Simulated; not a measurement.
# YBi2Br: one candidate of a structure search, part 2 of 3

Aim: relax a trial structure of YBi2Br and see where it ends.

DFT PBE, scalar-relativistic, plane waves, PAW.

## Step 3: Rough relaxation on the coarse mesh

Input file input.yaml:

```yaml
crystal:
  lattice:
    - [3.86530291, 0.0, 0.0]
    - [0.0, 3.86530291, 0.0]
    - [0.0, 0.0, 7.66385434]
  atoms:
    - { symbol: "Y", position: [0.0, 0.0, 0.5] }
    - { symbol: Bi, position: [0.5, 0.5, 0.248055] }
    - { symbol: Bi, position: [0.5, 0.5, 0.751945] }
    - { symbol: Br, position: [0.0, 0.0, 0.0] }
basis:
  ecutwfc: 420
kpoints:
  mp_grid: { grid: [4, 4, 2] }
hamiltonian:
  xc: pbe
scf:
  occupations: { method: gaussian, width: 0.1 }
  lower_state_search: "off"
output:
  forces: true
  stress: true
  eigenvalues: true
relax:
  adjacent_minimum: "off"
  f_tol: 0.04
  max_steps: 70
  cell: { stress_tol: 0.4 }
```

On the command line:

```sh
$ dft run input.yaml --threads 1 --pin off --max-ram 2560MiB --backend cpu --events-out ev --progress --plain --runs-dir out
```

The program printed:

```text
Warning: RAYON_NUM_THREADS=1 ignored (pool sized by the plan → 1); use --threads N
Engine: dft, aarch64-unknown-linux-gnu
Pseudopotentials: kind: paw
Pseudopotential: Y, paw, valence charge 11, recommended cutoff 420 eV (normal), Y.paw
Pseudopotential: Bi, paw, valence charge 15, recommended cutoff 420 eV (normal), Bi.paw
Pseudopotential: Br, paw, valence charge 7, recommended cutoff 420 eV (normal), Br.paw
Functional definition: PBE
  parameter kappa = 0.804
  parameter beta = 0.06672455060314922
  exchange = pbe_x(kappa = kappa, mu = beta*pi^2/3)
  correlation = pbe_c(beta = beta)
Crystal: 4 atoms, lattice volume = 114.502 Å³
Basis set: ecut = 420 eV, 2281 PW (Γ), exchange–correlation on 54×54×108 points (8 copies of the dense FFT grid, shifted against one another)
Bands: 29, of which v1, the nominal top of the filled ones, is band 24 counted from 1 (23 counted from 0)
Symmetry: 16 space group operations
Space group: P4/mmm (ITA 123), of the structure as read, at distance tolerance 4.9e-5 Å
k-points: 12 of 32
Non-local potential: Y, projectors of the file, l = 0: 3, l = 1: 2, l = 2: 2, l = 3: 1
Non-local potential: Bi, projectors of the file, l = 0: 2, l = 1: 2, l = 2: 2, l = 3: 2
Non-local potential: Br, projectors of the file, l = 0: 2, l = 1: 2, l = 2: 2
PAW form: soft (Blöchl's): semilocal exchange-correlation on the pseudo side does not see the compensation charge
PAW one-centre angular grid: Y, 590 points (default); XC on 64 Gauss nodes
PAW one-centre angular grid: Bi, 590 points (default); XC on 64 Gauss nodes
PAW one-centre angular grid: Br, 110 points (default); XC on 64 Gauss nodes
Initial density: superposition of atomic densities (neutral atoms: chi_scale 0, normalization atom), corrected by the library's trained network
Initial wavefunctions: pseudopotential atomic-orbital guess
Functional: x = pbe(κ = 0.804, μ = 0.2195149727645171), c = pbe(β = 0.06672455060314922)
SCF iter   1: F=—  HF=-31426.526049 eV  |F-HF|=—  |Δ(HF+E_count)|=         —  Δρ=3.96e-3  dr2=2.87e-2  ethr=1.77e-3  ⟨swp⟩=6.0  Hψ=1435  notcnv=0
preconditioner: auto → Resta (q_TF=auto, 2.360 Å⁻¹)  ε∞=2.9  [insulator: Δε(μ)=0.113 eV  Ē_g=17.132 eV  σ=0.100 eV  W_gap=0.57  n_scr=28 (ndim 8)  ℏωp=23.5 eV  f_vac=0.000  D(μ)=2.51/eV (n_scr^D=16)  ε∞_Penn≈2.9]
SCF iter   2: F=—  HF=-31426.521468 eV  |F-HF|=—  |Δ(HF+E_count)|=   4.58e-3  Δρ=2.16e-3  dr2=8.70e-3  ethr=5.97e-5  ⟨swp⟩=2.2  Hψ=545  notcnv=0
SCF iter   3: F=—  HF=-31426.519862 eV  |F-HF|=—  |Δ(HF+E_count)|=   1.61e-3  Δρ=5.15e-4  dr2=6.58e-4  ethr=1.81e-5  ⟨swp⟩=2.2  Hψ=472  notcnv=0
SCF iter   4: F=—  HF=-31426.519805 eV  |F-HF|=—  |Δ(HF+E_count)|=   5.75e-5  Δρ=1.28e-4  dr2=2.72e-5  ethr=1.37e-6  ⟨swp⟩=2.3  Hψ=630  notcnv=0
SCF iter   5: F=—  HF=-31426.519838 eV  |F-HF|=—  |Δ(HF+E_count)|=   3.30e-5  Δρ=3.34e-5  dr2=2.11e-6  ethr=5.67e-8  ⟨swp⟩=2.8  Hψ=585  notcnv=0
SCF iter   6: F=-31426.519838 eV  HF=-31426.519838 eV  |F-HF|=1.09e-10  |Δ(HF+E_count)|=   7.08e-9  Δρ=6.40e-6  dr2=4.12e-8  ethr=2.08e-10  ⟨swp⟩=7.0  Hψ=2047  notcnv=0
SCF 1 converged in 6 iterations: F = -31426.519838 eV  dr2 = 4.12e-8
relax step   1: F+E_penalty+E_count = -31426.51983765 eV  Δ(F+E_penalty+E_count) = +0.000e0 eV  max|allowed force component| = 1.147e0 eV/Å  Δτ_max = 0.0000 Å  P = +2.134 GPa  Ω = 114.502 Å³  (6 SCF iters, dr2 threshold 1.00e-7 eV, accepted)
Crystal: 4 atoms, lattice volume = 118.324 Å³
Basis set: ecut = 420 eV, 2353 PW (Γ), exchange–correlation on 54×54×108 points (8 copies of the dense FFT grid, shifted against one another)
Initial density: handed on by an earlier stage of this run
Initial wavefunctions: those handed on with the density
iter 1 solved again at ethr=3.39e-4 eV; its pass at ethr=3.10e-3 eV (dr2=1.63e-1 eV) is discarded
SCF iter   1: F=—  HF=-31426.919079 eV  |F-HF|=—  |Δ(HF+E_count)|=         —  Δρ=6.75e-3  dr2=1.63e-1  ethr=3.39e-4  ⟨swp⟩=1.1  Hψ=1999  notcnv=0
preconditioner: auto → Resta (q_TF=auto, 2.347 Å⁻¹)  ε∞=2.8  [insulator: Δε(μ)=0.123 eV  Ē_g=17.095 eV  σ=0.100 eV  W_gap=0.60  n_scr=28 (ndim 8)  ℏωp=23.2 eV  f_vac=0.000  D(μ)=1.65/eV (n_scr^D=2)  ε∞_Penn≈2.8]
SCF iter   2: F=—  HF=-31426.898226 eV  |F-HF|=—  |Δ(HF+E_count)|=   2.09e-2  Δρ=4.39e-3  dr2=4.96e-2  ethr=3.39e-4  ⟨swp⟩=2.0  Hψ=464  notcnv=0
SCF iter   3: F=—  HF=-31426.893138 eV  |F-HF|=—  |Δ(HF+E_count)|=   5.09e-3  Δρ=2.37e-3  dr2=6.79e-3  ethr=1.03e-4  ⟨swp⟩=1.3  Hψ=440  notcnv=0
SCF iter   4: F=—  HF=-31426.892883 eV  |F-HF|=—  |Δ(HF+E_count)|=   2.55e-4  Δρ=4.65e-4  dr2=4.70e-4  ethr=1.42e-5  ⟨swp⟩=2.0  Hψ=436  notcnv=0
SCF iter   5: F=—  HF=-31426.892918 eV  |F-HF|=—  |Δ(HF+E_count)|=   3.53e-5  Δρ=7.31e-5  dr2=7.74e-6  ethr=9.79e-7  ⟨swp⟩=2.0  Hψ=459  notcnv=0
SCF iter   6: F=—  HF=-31426.892954 eV  |F-HF|=—  |Δ(HF+E_count)|=   3.59e-5  Δρ=2.18e-5  dr2=9.56e-7  ethr=1.61e-8  ⟨swp⟩=2.0  Hψ=577  notcnv=0
SCF iter   7: F=-31426.892955 eV  HF=-31426.892955 eV  |F-HF|=4.95e-10  |Δ(HF+E_count)|=   3.40e-7  Δρ=3.71e-6  dr2=3.03e-8  ethr=8.33e-10  ⟨swp⟩=8.2  Hψ=1674  notcnv=0
SCF 2 converged in 7 iterations: F = -31426.892955 eV  dr2 = 3.03e-8
relax step   2: F+E_penalty+E_count = -31426.89295468 eV  Δ(F+E_penalty+E_count) = -3.731e-1 eV  max|allowed force component| = 5.944e-1 eV/Å  Δτ_max = 0.1950 Å  P = +1.473 GPa  Ω = 118.324 Å³  energy of the carried Pulay correction = -5.280e-4 eV  (7 SCF iters, dr2 threshold 4.00e-7 eV, accepted)
Crystal: 4 atoms, lattice volume = 123.496 Å³
Basis set: ecut = 420 eV, 2425 PW (Γ), exchange–correlation on 54×54×108 points (8 copies of the dense FFT grid, shifted against one another)
iter 1 solved again at ethr=4.74e-4 eV; its pass at ethr=3.10e-3 eV (dr2=2.28e-1 eV) is discarded
SCF iter   1: F=—  HF=-31427.074817 eV  |F-HF|=—  |Δ(HF+E_count)|=         —  Δρ=7.69e-3  dr2=2.27e-1  ethr=4.74e-4  ⟨swp⟩=1.0  Hψ=2174  notcnv=0
preconditioner: auto → Resta (q_TF=auto, 2.331 Å⁻¹)  ε∞=5.1  [insulator: Δε(μ)=0.214 eV  Ē_g=7.362 eV  σ=0.100 eV  W_gap=0.72  n_scr=28 (ndim 8)  ℏωp=14.9 eV  f_vac=0.000  D(μ)=2.42/eV (n_scr^D=16)  ε∞_Penn≈5.1]
SCF iter   2: F=—  HF=-31427.036633 eV  |F-HF|=—  |Δ(HF+E_count)|=   3.82e-2  Δρ=4.50e-3  dr2=4.10e-2  ethr=4.73e-4  ⟨swp⟩=2.1  Hψ=440  notcnv=0
SCF iter   3: F=—  HF=-31427.028146 eV  |F-HF|=—  |Δ(HF+E_count)|=   8.49e-3  Δρ=1.36e-3  dr2=4.92e-3  ethr=8.54e-5  ⟨swp⟩=1.8  Hψ=430  notcnv=0
SCF iter   4: F=—  HF=-31427.027579 eV  |F-HF|=—  |Δ(HF+E_count)|=   5.67e-4  Δρ=3.91e-4  dr2=2.25e-4  ethr=1.03e-5  ⟨swp⟩=2.0  Hψ=450  notcnv=0  defer=1
SCF iter   5: F=—  HF=-31427.027636 eV  |F-HF|=—  |Δ(HF+E_count)|=   5.69e-5  Δρ=9.41e-5  dr2=4.63e-5  ethr=4.68e-7  ⟨swp⟩=2.1  Hψ=587  notcnv=0  defer=1
SCF iter   6: F=—  HF=-31427.027635 eV  |F-HF|=—  |Δ(HF+E_count)|=   1.01e-6  Δρ=2.67e-5  dr2=1.41e-6  ethr=9.65e-8  ⟨swp⟩=2.2  Hψ=449  notcnv=0  defer=1
SCF iter   7: F=-31427.027636 eV  HF=-31427.027636 eV  |F-HF|=4.54e-8  |Δ(HF+E_count)|=   1.20e-6  Δρ=7.94e-6  dr2=1.73e-7  ethr=8.33e-10  ⟨swp⟩=8.6  Hψ=1634  notcnv=0
the search or the solves at the SCF's close seem to have found levels that the self-consistency loop had missed (the run counts 1). By its estimate they hold under 1e-12 electrons; where the run keeps them, the occupations were computed again with them
SCF 3 converged in 7 iterations: F = -31427.027636 eV  dr2 = 1.73e-7
relax step   3: F+E_penalty+E_count = -31427.02763606 eV  Δ(F+E_penalty+E_count) = -1.347e-1 eV  max|allowed force component| = 5.723e-1 eV/Å  Δτ_max = 0.1958 Å  P = +1.808 GPa  Ω = 123.496 Å³  energy of the carried Pulay correction = -1.216e-3 eV  (7 SCF iters, dr2 threshold 4.00e-7 eV, accepted)
Crystal: 4 atoms, lattice volume = 127.069 Å³
Basis set: ecut = 420 eV, 2465 PW (Γ), exchange–correlation on 54×54×108 points (8 copies of the dense FFT grid, shifted against one another)
iter 1 solved again at ethr=1.57e-4 eV; its pass at ethr=3.10e-3 eV (dr2=7.52e-2 eV) is discarded
SCF iter   1: F=—  HF=-31427.120738 eV  |F-HF|=—  |Δ(HF+E_count)|=         —  Δρ=3.16e-3  dr2=7.56e-2  ethr=1.57e-4  ⟨swp⟩=1.2  Hψ=1912  notcnv=0
preconditioner: auto → Resta (q_TF=auto, 2.320 Å⁻¹)  ε∞=5.2  [insulator: Δε(μ)=0.259 eV  Ē_g=7.219 eV  σ=0.100 eV  W_gap=0.68  n_scr=36 (ndim 8)  ℏωp=14.7 eV  f_vac=0.000  D(μ)=2.24/eV (n_scr^D=16)  ε∞_Penn≈5.2]
SCF iter   2: F=—  HF=-31427.107132 eV  |F-HF|=—  |Δ(HF+E_count)|=   1.36e-2  Δρ=9.96e-4  dr2=4.72e-3  ethr=1.57e-4  ⟨swp⟩=2.1  Hψ=406  notcnv=0
SCF iter   3: F=—  HF=-31427.106035 eV  |F-HF|=—  |Δ(HF+E_count)|=   1.10e-3  Δρ=3.52e-4  dr2=3.09e-4  ethr=9.82e-6  ⟨swp⟩=2.0  Hψ=425  notcnv=0
SCF iter   4: F=—  HF=-31427.105947 eV  |F-HF|=—  |Δ(HF+E_count)|=   8.81e-5  Δρ=1.09e-4  dr2=2.01e-5  ethr=6.43e-7  ⟨swp⟩=2.0  Hψ=453  notcnv=0
SCF iter   5: F=—  HF=-31427.105946 eV  |F-HF|=—  |Δ(HF+E_count)|=   1.01e-6  Δρ=2.53e-5  dr2=1.08e-6  ethr=4.20e-8  ⟨swp⟩=2.8  Hψ=630  notcnv=0
SCF iter   6: F=-31427.105946 eV  HF=-31427.105946 eV  |F-HF|=2.64e-8  |Δ(HF+E_count)|=   4.76e-7  Δρ=7.05e-6  dr2=4.75e-8  ethr=8.33e-10  ⟨swp⟩=7.3  Hψ=1664  notcnv=0
SCF 4 converged in 6 iterations: F = -31427.105946 eV  dr2 = 4.75e-8
relax step   4: F+E_penalty+E_count = -31427.10594608 eV  Δ(F+E_penalty+E_count) = -7.831e-2 eV  max|allowed force component| = 1.445e-1 eV/Å  Δτ_max = 0.0378 Å  P = -0.120 GPa  Ω = 127.069 Å³  energy of the carried Pulay correction = -1.673e-3 eV  (6 SCF iters, dr2 threshold 4.00e-7 eV, accepted)
Crystal: 4 atoms, lattice volume = 127.330 Å³
Basis set: ecut = 420 eV, 2449 PW (Γ), exchange–correlation on 54×54×108 points (8 copies of the dense FFT grid, shifted against one another)
iter 1 solved again at ethr=1.59e-5 eV; its pass at ethr=3.10e-3 eV (dr2=7.64e-3 eV) is discarded
SCF iter   1: F=—  HF=-31427.135787 eV  |F-HF|=—  |Δ(HF+E_count)|=         —  Δρ=1.61e-3  dr2=8.26e-3  ethr=1.59e-5  ⟨swp⟩=2.4  Hψ=2121  notcnv=0
preconditioner: auto → Resta (q_TF=auto, 2.319 Å⁻¹)  ε∞=5.2  [insulator: Δε(μ)=0.287 eV  Ē_g=7.180 eV  σ=0.100 eV  W_gap=0.64  n_scr=36 (ndim 8)  ℏωp=14.7 eV  f_vac=0.000  D(μ)=2.16/eV (n_scr^D=16)  ε∞_Penn≈5.2]
SCF iter   2: F=—  HF=-31427.134332 eV  |F-HF|=—  |Δ(HF+E_count)|=   1.46e-3  Δρ=8.18e-4  dr2=1.27e-3  ethr=1.59e-5  ⟨swp⟩=2.0  Hψ=410  notcnv=0
SCF iter   3: F=—  HF=-31427.134109 eV  |F-HF|=—  |Δ(HF+E_count)|=   2.22e-4  Δρ=2.44e-4  dr2=1.14e-4  ethr=2.64e-6  ⟨swp⟩=2.0  Hψ=421  notcnv=0
SCF iter   4: F=—  HF=-31427.134140 eV  |F-HF|=—  |Δ(HF+E_count)|=   3.11e-5  Δρ=5.48e-5  dr2=5.23e-6  ethr=2.37e-7  ⟨swp⟩=2.1  Hψ=586  notcnv=0
SCF iter   5: F=-31427.134142 eV  HF=-31427.134142 eV  |F-HF|=1.78e-7  |Δ(HF+E_count)|=   1.62e-6  Δρ=1.50e-5  dr2=3.14e-7  ethr=8.33e-10  ⟨swp⟩=5.9  Hψ=1943  notcnv=0
SCF 5 converged in 5 iterations: F = -31427.134142 eV  dr2 = 3.14e-7
relax step   5: F+E_penalty+E_count = -31427.13414208 eV  Δ(F+E_penalty+E_count) = -2.820e-2 eV  max|allowed force component| = 1.865e-1 eV/Å  Δτ_max = 0.0161 Å  P = -0.345 GPa  Ω = 127.330 Å³  energy of the carried Pulay correction = -1.706e-3 eV  (5 SCF iters, dr2 threshold 4.00e-7 eV, accepted)
Crystal: 4 atoms, lattice volume = 124.882 Å³
Basis set: ecut = 420 eV, 2423 PW (Γ), exchange–correlation on 54×54×108 points (8 copies of the dense FFT grid, shifted against one another)
iter 1 solved again at ethr=5.99e-5 eV; its pass at ethr=3.10e-3 eV (dr2=2.88e-2 eV) is discarded
SCF iter   1: F=—  HF=-31427.153102 eV  |F-HF|=—  |Δ(HF+E_count)|=         —  Δρ=2.23e-3  dr2=2.89e-2  ethr=5.99e-5  ⟨swp⟩=1.2  Hψ=1944  notcnv=0
preconditioner: auto → Resta (q_TF=auto, 2.326 Å⁻¹)  ε∞=5.3  [insulator: Δε(μ)=0.212 eV  Ē_g=7.184 eV  σ=0.100 eV  W_gap=0.62  n_scr=36 (ndim 8)  ℏωp=14.9 eV  f_vac=0.000  D(μ)=2.12/eV (n_scr^D=14)  ε∞_Penn≈5.3]
SCF iter   2: F=—  HF=-31427.147604 eV  |F-HF|=—  |Δ(HF+E_count)|=   5.50e-3  Δρ=9.25e-4  dr2=3.07e-3  ethr=5.99e-5  ⟨swp⟩=2.0  Hψ=391  notcnv=0
SCF iter   3: F=—  HF=-31427.146950 eV  |F-HF|=—  |Δ(HF+E_count)|=   6.54e-4  Δρ=4.26e-4  dr2=4.39e-4  ethr=6.39e-6  ⟨swp⟩=2.0  Hψ=397  notcnv=0
SCF iter   4: F=—  HF=-31427.146889 eV  |F-HF|=—  |Δ(HF+E_count)|=   6.00e-5  Δρ=1.03e-4  dr2=1.91e-5  ethr=9.15e-7  ⟨swp⟩=2.0  Hψ=462  notcnv=0
SCF iter   5: F=—  HF=-31427.146960 eV  |F-HF|=—  |Δ(HF+E_count)|=   7.10e-5  Δρ=2.71e-5  dr2=1.02e-6  ethr=3.97e-8  ⟨swp⟩=2.0  Hψ=463  notcnv=0
SCF iter   6: F=-31427.146961 eV  HF=-31427.146961 eV  |F-HF|=2.94e-8  |Δ(HF+E_count)|=   2.88e-7  Δρ=8.25e-6  dr2=9.80e-8  ethr=8.33e-10  ⟨swp⟩=7.2  Hψ=1625  notcnv=0
SCF 6 converged in 6 iterations: F = -31427.146961 eV  dr2 = 9.80e-8
relax step   6: F+E_penalty+E_count = -31427.14696080 eV  Δ(F+E_penalty+E_count) = -1.282e-2 eV  max|allowed force component| = 1.106e-2 eV/Å  Δτ_max = 0.0422 Å  P = -0.029 GPa  Ω = 124.882 Å³  energy of the carried Pulay correction = -1.395e-3 eV  (6 SCF iters, dr2 threshold 4.00e-7 eV, accepted)
Basis set: ecut = 420 eV, 2423 PW (Γ), exchange–correlation on 60×60×96 points (8 copies of the dense FFT grid, shifted against one another)
Initial wavefunctions: pseudopotential atomic-orbital guess (no wavefunctions were taken with the density)
iter 1 solved again at ethr=8.62e-8 eV; its pass at ethr=3.10e-3 eV (dr2=4.14e-5 eV) is discarded
SCF iter   1: F=—  HF=-31427.141581 eV  |F-HF|=—  |Δ(HF+E_count)|=         —  Δρ=8.11e-4  dr2=2.02e-5  ethr=8.62e-8  ⟨swp⟩=4.2  Hψ=2582  notcnv=0
preconditioner: auto → Resta (q_TF=auto, 2.326 Å⁻¹)  ε∞=5.2  [insulator: Δε(μ)=0.281 eV  Ē_g=7.244 eV  σ=0.100 eV  W_gap=0.68  n_scr=36 (ndim 8)  ℏωp=14.9 eV  f_vac=0.000  D(μ)=2.25/eV (n_scr^D=16)  ε∞_Penn≈5.2]
SCF iter   2: F=—  HF=-31427.146797 eV  |F-HF|=—  |Δ(HF+E_count)|=   5.22e-3  Δρ=4.10e-4  dr2=5.07e-6  ethr=4.21e-8  ⟨swp⟩=2.0  Hψ=432  notcnv=0
SCF iter   3: F=—  HF=-31427.148454 eV  |F-HF|=—  |Δ(HF+E_count)|=   1.66e-3  Δρ=1.90e-5  dr2=1.18e-7  ethr=1.06e-8  ⟨swp⟩=2.0  Hψ=434  notcnv=0
SCF iter   4: F=—  HF=-31427.148466 eV  |F-HF|=—  |Δ(HF+E_count)|=   1.25e-5  Δρ=2.00e-6  dr2=4.15e-9  ethr=2.47e-10  ⟨swp⟩=2.0  Hψ=463  notcnv=0
SCF iter   5: F=-31427.148466 eV  HF=-31427.148466 eV  |F-HF|=1.96e-10  |Δ(HF+E_count)|=   1.34e-8  Δρ=5.91e-7  dr2=7.17e-10  ethr=5.33e-12  ⟨swp⟩=7.1  Hψ=1554  notcnv=0
SCF 7 converged in 5 iterations: F = -31427.148466 eV  dr2 = 7.17e-10
relax step   7: F+E_penalty+E_count = -31427.14846638 eV  Δ(F+E_penalty+E_count) = -1.506e-3 eV  max|allowed force component| = 1.126e-2 eV/Å  Δτ_max = 0.0000 Å  P = -0.014 GPa  Ω = 124.882 Å³  stress off target by 2.11e-1 GPa  SCF on the basis re-selected at this cell (its energy is not comparable with the rows above)  (5 SCF iters)
basis re-selected at this cell: Δ(F+E_penalty+E_count) = -1.506e-3 eV, ΔP = +0.016 GPa vs the last step (what re-selecting the basis moved, of the pressure what is left beyond the Pulay correction that the steps carried, after the strain that the cell walked since its last selection, with what the two solves' SCF thresholds leave and, on support functions, any second-order correction that the steps lacked; it is no measure of the basis error at this ecutwfc). The dense FFT grid was sized anew with the basis: this SCF ran on 30×30×48 points, the steps before it on 27×27×54, so part of this shift can come from that change (see relax.cell in the input reference). This SCF's stress stands 2.11e-1 GPa from its target on what of the cell is left free (relax.cell.stress_tol is 4.00e-1 GPa) and its largest allowed force component is 1.13e-2 eV/Å (relax.f_tol is 4.00e-2 eV/Å): within both
SCF converged after 5 iterations
Free energy (F): -31427.148466 eV
Harris-Foulkes:  -31427.148466 eV  (|F-HF|=1.96e-10)
Internal energy: -31427.137229 eV  (E = F + TS)
E sigma→0 (E₀):  -31427.142848 eV
Entropy (-TS):   -0.011237 eV (-2.809 meV/atom)
Fermi energy:    8.702205 eV
--- Per-component energies (eV) ---
  E_band       = -342.506343
  E_kinetic    = 1042.134736
  E_local      = -4070.822644  (includes V_loc(G=0)·N_el)
  E_nonlocal   = 1238.386818
  E_hartree    = 1337.463345
  E_xc         = -739.694254
  E_vxc        = -590.354106  (∫ρ·V_xc dr)
  E_paw        = -26398.372328  (= ΣΔE_a)
  E_vpaw       = -636.777512  (= ΣTr[D̂ρ^β])
  E_aug_tail   = -0.000877  (compensation charges beyond the density's cutoff)
  E_ewald      = -3836.232024
  E_smearing   = -0.011237  (= −TS)
  E_closure    = -0.000000  (closes the sum)
  Σ components = -31427.148466   (vs F -31427.148466, Δ=0.00e0)
--- Forces (eV/Å), atoms counted from 1 ---
  atom   1  Y      0.00000000     0.00000000     0.00000000
  atom   2  Bi     0.00000000     0.00000000     0.01125734
  atom   3  Bi    -0.00000000     0.00000000    -0.01125734
  atom   4  Br     0.00000000    -0.00000000     0.00000000
  max |Σ_I F_I| component: 1.97e-31 eV/Å
--- Stress (GPa, compression-positive) ---
        0.085309       0.000000       0.000000
        0.000000       0.085309       0.000000
        0.000000       0.000000      -0.211184
  P = ⅓ Tr σ = -0.0135 GPa (-0.135 kbar)
--- Band table (eV; the first three rows and the last of 12) ---
  k-point 0: bands = ["-34.1367", "-14.2289", "-14.0810", "-14.0810", "-13.5094", "-13.3615", "-13.3582", "-13.3573", "-13.3573", "-13.3494", "-13.3454", "-13.2956", "-13.2956", "-13.2219", "-5.7938", "-2.4469", "-0.8227", "5.9640", "6.0950", "6.4730", "6.4730", "8.9500", "9.0293", "9.0293", "9.4830", "9.4830", "10.6249", "11.3468", "12.3341"]
  k-point 1: bands = ["-34.1367", "-14.2295", "-14.0809", "-14.0809", "-13.4972", "-13.3612", "-13.3578", "-13.3541", "-13.3541", "-13.3497", "-13.3458", "-13.2990", "-13.2990", "-13.2344", "-5.7643", "-2.5690", "-0.7314", "5.0897", "6.4641", "6.4641", "7.7388", "8.9626", "8.9737", "8.9737", "9.6055", "9.6055", "9.9218", "11.3474", "12.0710"]
  k-point 2: bands = ["-34.1352", "-14.2211", "-14.1086", "-14.0877", "-13.5063", "-13.3865", "-13.3813", "-13.3530", "-13.3449", "-13.3372", "-13.3231", "-13.2953", "-13.2947", "-13.2242", "-5.7046", "-2.2564", "-0.6661", "5.0568", "5.5876", "6.6445", "6.6639", "7.6342", "8.5361", "9.0189", "9.5621", "10.0415", "11.1972", "11.3965", "12.6528"]
  k-point 11: bands = ["-34.1309", "-14.2384", "-14.1608", "-14.1608", "-13.4860", "-13.3730", "-13.3413", "-13.3413", "-13.3204", "-13.3187", "-13.3112", "-13.3040", "-13.3040", "-13.2328", "-5.5036", "-1.7711", "-0.2506", "5.0097", "5.0097", "5.6072", "6.4024", "6.4024", "7.6605", "8.0775", "8.0775", "10.5331", "12.1085", "12.4520", "12.7176"]
--- Relaxed structure (6 steps of the walk, 6 accepted, 1 SCFs on fresh bases) ---
  F+E_penalty+E_count = -31427.14846638 eV   max|allowed force component| = 1.126e-2 eV/Å   (the final SCF, on the basis selected at the relaxed cell)
  cell:  # Å, volume = 124.8818 Å³
    - [4.179386954161635, 2.1462515340127112e-33, 0.0]
    - [1.2264294480072636e-33, 4.179386954161635, 0.0]
    - [0.0, 0.0, 7.149469538870238]
  atoms:
    - { symbol: Y, position: [7.104112840462647e-36, -1.2553843238625775e-35, 0.5] }
    - { symbol: Bi, position: [0.5, 0.5, 0.28650305094941514] }
    - { symbol: Bi, position: [0.5, 0.5, 0.7134969490505849] }
    - { symbol: Br, position: [-5.3524137839102134e-36, -3.211448270346128e-36, -1.1317565542202145e-18] }
```

Wall time 21 s (1 thread of Arm Neoverse V1, shared host); peak memory 0.41 GiB.

Step by step:

```
step  energy from step 1 (eV/cell)  largest force component (eV/Å)  pressure (GPa)  volume (Å³)
   1                        0.0000                          1.1469            2.13       114.50
   2                       -0.3731                          0.5944            1.47       118.32
   3                       -0.5078                          0.5723            1.81       123.50
   4                       -0.5861                          0.1445           -0.12       127.07
   5                       -0.6143                          0.1865           -0.34       127.33
   6                       -0.6271                          0.0111           -0.03       124.88
   7                       -0.6286                          0.0113           -0.01       124.88
```

Step 1 is the start. Step 7 repeats the geometry before it on a plane-wave basis chosen anew for that cell, so its energy need not be comparable with the rows above.

|  | before | after | change |
| --- | --- | --- | --- |
| a (Å) | 3.865 | 4.179 | +8.1 % |
| b (Å) | 3.865 | 4.179 | +8.1 % |
| c (Å) | 7.664 | 7.149 | -6.7 % |
| volume (Å³/atom) | 28.63 | 31.22 | +9.1 % |
| shortest distance (Å) | 3.329 | 3.053 | -8.3 % |
| space group (0.01 Å) | P4/mmm | P4/mmm | same |


Forces and stress were held to the start's 16 operations: a distortion of lower symmetry was not tested.

(Continued in part 3 of 3.)
